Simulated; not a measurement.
# GaN2H (quintet): correlated methods under varied settings

What do other methods and options give for GaN2H (quintet) at this geometry, and how long do they take?

The runs use an electronic-structure code, Gaussian basis; the settings change from run to run.

35 further runs of the same task are left out: 9 for a known fault of the program, 9 that didn't finish, 17 set aside as unsound or not needed.

## (1) The system

The geometry is a PBE0/def2-TZVP stationary point (not a proven minimum) of the parent state, kept for this charge and spin. No spin-orbit coupling is included. The filled d shell of Ga may be among the frozen orbitals whatever the setting's name suggests; the logs give the count.

4 atoms, charge 0, spin multiplicity 5.

Atoms are counted from 1 here; the program's logs count them from 0.

Bond lengths: Ga1–N2 1.969 Å, Ga1–H4 1.576 Å, N2–N3 1.119 Å. Angles: N2–Ga1–H4 107.9°, Ga1–N2–N3 172.2°.

## (2) NEVPT4(SD)(6,8)/STO-3G

Input file in.yaml:

```yaml
crystal:
  periodic: [false, false, false]
  atoms:
    - {symbol: Ga, position_ang: [0.000000, -0.040877, 0.709707]}
    - {symbol: N, position_ang: [0.000000, 0.089387, -1.254874]}
    - {symbol: N, position_ang: [0.000000, 0.011680, -2.370926]}
    - {symbol: H, position_ang: [0.000000, 1.423157, 1.292326]}
basis:
  gaussian: {orbitals: STO-3G}
magnetization: {spin_polarized: false, initial_magnetization: 4}
hamiltonian: {pseudopotentials: {relativity: scalar}}
correlation: {method: fic_nevpt4_sd, electrons: outside_noble_gas, active_space: {window: {electrons: 6, orbitals: 8}}}
scf: {lower_state_search: light}
```

Command:

```console
$ dft run in.yaml --threads 1 --pin off --events-out ev --progress --plain --max-ram 2393MiB
```

The log of the run, cut to the lines that bear on the results:

```text
Functional definition: HF
  name "HF"
  cite "Fock, Z. Phys. 61, 126 (1930) doi:10.1007/BF01340294"
  parent pbe
[...]
325 factors; integrals over basis functions are off by at most 5.8e-5 eV
[...]
mean field -55066.62881510 eV, -2023.6612834531 hartree, gradient 3.3e-6 eV, S^2 6.000000; 15 other end points of the search recorded, 0 dependent functions left out
reference -55066.62881510 eV, -2023.6612834531 hartree; 25, 21 occupied and 4, 8 virtual orbitals, 325 factors
state -55067.67700184 eV, -2023.6998036054 hartree
state -55067.67700184 eV, -2023.6998036054 hartree; corrected -55070.51116080 eV, -2023.8039570261 hartree
state -55067.17813409 eV, -2023.6814705538 hartree
state -55067.17813409 eV, -2023.6814705538 hartree; corrected -55070.52075345 eV, -2023.8043095496 hartree
state -55067.17813409 eV, -2023.6814705538 hartree; corrected -55070.52075345 eV, -2023.8043095496 hartree
the orbitals are reached from a further start. From the first start the search ends at -55067.67700184 eV, -2023.6998036054 hartree
WARN: the results are in doubt because another end's mean lies 0.499 eV lower, and its corrected mean 0.010 eV higher
Total energy: -55070.52075345 eV, -2023.8043095496 hartree
Relativity: scalar
In doubt: another end's mean lies 0.499 eV lower, and its corrected mean 0.010 eV higher
```

Run time: 8 s. Hardware: 1 thread of Arm Neoverse V2, shared host.

From the report: 232 determinants; active occupations 1.97, 1.00, 1.00, 1.00, 1.00, 0.03, 0.00, 0.00. The program marks this result as in doubt; its last lines say why.

## (3) MP2 on ROHF/cc-pVDZ

Input file in.yaml:

```yaml
crystal:
  periodic: [false, false, false]
  atoms:
    - {symbol: Ga, position_ang: [0.000000, -0.040877, 0.709707]}
    - {symbol: N, position_ang: [0.000000, 0.089387, -1.254874]}
    - {symbol: N, position_ang: [0.000000, 0.011680, -2.370926]}
    - {symbol: H, position_ang: [0.000000, 1.423157, 1.292326]}
basis:
  gaussian: {orbitals: cc-pVDZ}
magnetization: {spin_polarized: false, initial_magnetization: 4}
correlation: {method: mp2, electrons: valence}
```

Same command.

The log of the run, cut to the lines that bear on the results:

```text
Functional definition: HF
  name "HF"
  cite "Fock, Z. Phys. 61, 126 (1930) doi:10.1007/BF01340294"
  parent pbe
[...]
642 factors; integrals over basis functions are off by at most 7.8e-4 eV
[...]
mean field -55305.12761360 eV, -2032.4259526381 hartree, gradient 4.0e-6 eV, S^2 6.000000; 19 other end points of the search recorded, 0 dependent functions left out
[...]
11 core orbitals not correlated: weight in the atoms' cores, before any rotation towards them, 1.000 or more for the frozen orbitals, at most 0.000 for the correlated occupied ones
reference -55305.12761360 eV, -2032.4259526381 hartree; 14, 10 occupied and 35, 39 virtual orbitals, 642 factors
second order -8.14253732 eV of doubles, -0.18684448 eV of singles
Total energy: -55313.45699540 eV, -2032.7320517733 hartree
```

Run time: 13 s. Hardware: 1 thread of Arm Neoverse V2, shared host.

## (4) MP2 on UHF/STO-3G

Edit in.yaml of step 3 so:

```diff
@@ -8,4 +8,4 @@
 basis:
-  gaussian: {orbitals: cc-pVDZ}
-magnetization: {spin_polarized: false, initial_magnetization: 4}
-correlation: {method: mp2, electrons: valence}
+  gaussian: {orbitals: STO-3G}
+magnetization: {spin_polarized: true, initial_magnetization: 4}
+correlation: {method: mp2, electrons: outside_noble_gas}
```

Launched as before.

The log of the run, cut to the lines that bear on the results:

```text
Functional definition: HF
  name "HF"
  cite "Fock, Z. Phys. 61, 126 (1930) doi:10.1007/BF01340294"
  parent pbe
[...]
325 factors; integrals over basis functions are off by at most 5.8e-5 eV
[...]
mean field -54665.40430304 eV, -2008.9165545947 hartree, gradient 2.7e-9 eV, S^2 6.061680; 16 other end points of the search recorded, 0 dependent functions left out
16 core orbitals not correlated, not the lowest: weight in the atoms' cores, before any rotation towards them, 0.014 or more for the frozen orbitals, at most 0.010 for the correlated occupied ones
reference -54665.40430304 eV, -2008.9165545947 hartree; 9, 5 occupied and 4, 8 virtual orbitals, 325 factors
second order -2.69843586 eV of doubles, -0.00000000 eV of singles
Total energy: -54668.10273890 eV, -2009.0157202836 hartree
```

Run time: 3.7 s. Hardware: 1 thread of Arm Neoverse V2, shared host.

From the report: ⟨S²⟩ of the determinant 6.062 (pure quintet: 6.00).

## (5) MP2 on UHF/cc-pVDZ

Edit in.yaml of step 4 so:

```diff
@@ -8,4 +8,6 @@
 basis:
-  gaussian: {orbitals: STO-3G}
+  gaussian: {orbitals: cc-pVDZ}
 magnetization: {spin_polarized: true, initial_magnetization: 4}
-correlation: {method: mp2, electrons: outside_noble_gas}
+correlation: {method: mp2, electrons: valence}
+accuracy: high
+output: {forces: true}
```

Same command.

The log of the run, cut to the lines that bear on the results:

```text
Functional definition: HF
  name "HF"
  cite "Fock, Z. Phys. 61, 126 (1930) doi:10.1007/BF01340294"
  parent pbe
[...]
1251 factors; integrals over basis functions are off by at most 4.4e-9 eV
[...]
mean field -55305.47666166 eV, -2032.4387799175 hartree, gradient 4.7e-8 eV, S^2 6.051116; 16 other end points of the search recorded, 0 dependent functions left out
11 core orbitals not correlated: weight in the atoms' cores, before any rotation towards them, 1.000 or more for the frozen orbitals, at most 0.000 for the correlated occupied ones
reference -55305.47666166 eV, -2032.4387799175 hartree; 14, 10 occupied and 35, 39 virtual orbitals, 1251 factors
second order -7.92255030 eV of doubles, -0.00000000 eV of singles
[...]
Total energy: -55313.39921196 eV, -2032.7299282710 hartree
Atom 0 at     0.000000    -0.040877     0.709707 Å, force     0.000000    -0.077303     0.044430 eV/Å
Atom 1 at     0.000000     0.089387    -1.254874 Å, force    -0.000000     1.439818    22.379415 eV/Å
Atom 2 at     0.000000     0.011680    -2.370926 Å, force     0.000000    -1.459321   -22.414418 eV/Å
Atom 3 at     0.000000     1.423157     1.292326 Å, force     0.000000     0.096807    -0.009427 eV/Å
Dipole moment:     0.000000    -0.024112     0.159430 e Å
```

It took 24 s on 1 thread of Arm Neoverse V2, shared host.

From the report: ⟨S²⟩ of the determinant 6.051 (pure quintet: 6.00).

## (6) CCSD(T)/cc-pVDZ

Edit in.yaml of step 5 so:

```diff
@@ -9,5 +9,5 @@
   gaussian: {orbitals: cc-pVDZ}
-magnetization: {spin_polarized: true, initial_magnetization: 4}
-correlation: {method: mp2, electrons: valence}
-accuracy: high
-output: {forces: true}
+magnetization: {spin_polarized: false, initial_magnetization: 4}
+hamiltonian: {xc: {name: PBE}}
+correlation: {method: ccsd_t, electrons: valence}
+scf: {omitted_lower_state_checks: [cluster_reference]}
```

Same command.

The log of the run, cut to the lines that bear on the results:

```text
Functional definition: PBE
  name "PBE"
  cite "Perdew, Burke & Ernzerhof, Phys. Rev. Lett. 77, 3865 (1996) doi:10.1103/PhysRevLett.77.3865"
  parent pbe
[...]
642 factors; integrals over basis functions are off by at most 7.8e-4 eV
[...]
mean field -55353.60062809 eV, -2034.2073030643 hartree, gradient 6.8e-6 eV, S^2 6.000000; 12 other end points of the search recorded, 0 dependent functions left out
11 core orbitals not correlated: weight in the atoms' cores, before any rotation towards them, 1.000 or more for the frozen orbitals, at most 0.000 for the correlated occupied ones
reference -55302.55785563 eV, -2032.3315157743 hartree; 14, 10 occupied and 35, 39 virtual orbitals, 642 factors
second order -11.81660662 eV of doubles, -1.12141717 eV of singles
cycle   1  -11.33491949 eV  change    -1.1e0 eV  update   8.7e-2
[...]
cycle  22  -12.14465863 eV  change   -9.5e-8 eV  update   4.8e-6
perturbative correction -0.62699549 eV, -0.0230416593 hartree
WARN: these amplitudes may be one of several solutions (largest doubles amplitude 0.11, level shift 8.16 eV)
Total energy: -55315.32950975 eV, -2032.8008654065 hartree
Checks for a lower state left out: cluster_reference
```

It took 21 s on 1 thread of Arm Neoverse V2, shared host.

From the report: correlation -12.7717 eV; T1 0.054; largest double amplitude 0.11. The orbitals are Kohn-Sham ones, so correlation energy and T1 don't compare with those on Hartree-Fock orbitals. The report flags that the cluster equations may have other roots.

## (7) All runs side by side

 † marks a result that the program doubts.

| level | correlated | functions | energy (eV) | time |
| --- | --- | --- | --- | --- |
| NEVPT4(SD)(6,8)/STO-3G (relativity set) † | outside noble gas | 29 | -55070.5208 | 8 s |
| MP2 on ROHF/cc-pVDZ | valence | 60 | -55313.4570 | 13 s |
| MP2 on UHF/STO-3G | outside noble gas | 29 | -54668.1027 | 3.7 s |
| MP2 on UHF/cc-pVDZ | valence | 60 | -55313.3992 | 24 s |
| CCSD(T)/cc-pVDZ (on PBE orbitals) † | valence | 60 | -55315.3295 | 21 s |

## (8) Summary of results

| quantity | value |
| --- | --- |
| runs | 5 |
| quickest | MP2 on UHF/STO-3G, 3.7 s |
| slowest | MP2 on UHF/cc-pVDZ, 24 s |

Total energies in different bases, with other cores or another treatment of relativity can't be set against each other. 
